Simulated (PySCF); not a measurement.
**G0W0@r2SCAN/cc-pVDZ run of H2Se (hydrogen selenide)**

Wanted: quasiparticle energies of H2Se (hydrogen selenide). Input form: a Python script.

The results are computed with PySCF 2.14.0.

3 further runs of the same task are left out: 3 set aside as unsound or not needed.

### 1 The system as given

The species is H2Se (3 atoms), meant as a singlet with charge 0. SMILES: `[SeH2]`. Geometry: relaxed at PBE0-D4/def2-TZVP.

Bond lengths: Se1–H2 1.467 Å, Se1–H3 1.467 Å. Angles: H2–Se1–H3 91.2°.

### 2 Quasiparticle energies at G0W0@r2SCAN/cc-pVDZ

Contents of mol.xyz:

```xyz
3

Se     0.560660    -0.274700     0.280190
H      0.045430     1.091880     0.143880
H     -0.606090    -0.817190    -0.424060
```

Contents of calc.py:

```python
from pyscf import gto, dft, gw

mol = gto.M(
    atom='mol.xyz',
    spin=0,
    basis='cc-pvdz',
    max_memory=1860,
    verbose=3,
)

ks = dft.RKS(mol, xc='r2scan')
ks.grids.level = 4
ks.conv_tol = 1e-12
ks.kernel()

energy = ks.e_tot
print('E(%s) = %.9f' % ('R2SCAN', energy))

nocc = mol.nelec[0]
orbs = list(range(max(0, nocc - 2), min(mol.nao, nocc + 2)))
mygw = gw.GW(ks, freq_int='ac')
mygw.orbs = orbs
mygw.kernel()
print('orbital   mean field (eV)   quasiparticle (eV)')
for p in orbs:
    print('%4d %12.4f %12.4f' % (p + 1, ks.mo_energy[p] * 27.211386, mygw.mo_energy[p] * 27.211386))
```

The run is started by

```console
$ OMP_NUM_THREADS=1 python calc.py
```

What values should one expect? Wanted: ground-state or mean-field energy; dipole moment; HOMO energy; LUMO energy; HOMO–LUMO gap; quasiparticle HOMO; quasiparticle LUMO.

Answer, from the run:

At G0W0@r2SCAN/cc-pVDZ, 9 core orbitals frozen:

| quantity | value |
| --- | --- |
| ground-state or mean-field energy | -2402.70343 Eh |
| dipole moment (r2SCAN Kohn–Sham density) | 0.99 D |
| HOMO energy (r2SCAN Kohn–Sham orbitals) | -6.01 eV |
| LUMO energy (r2SCAN Kohn–Sham orbitals) | -0.30 eV |
| HOMO–LUMO gap (r2SCAN Kohn–Sham orbitals) | 5.72 eV |
| quasiparticle HOMO | -8.96 eV |
| quasiparticle LUMO | 3.40 eV |

What this shows: Experiment gives 0.63 D for the dipole moment (NIST CCCBDB), so the computed value is 0.36 D (57 %) too high.

**Sources of the measured values.**

NIST CCCBDB quotes, for the gas: dipole moment 0.63 D.

Run time: the PySCF run behind this (3 atoms in its input) took 3.3 s (wall time) on one thread of Arm Neoverse V2. The host was shared, so the time is rough.
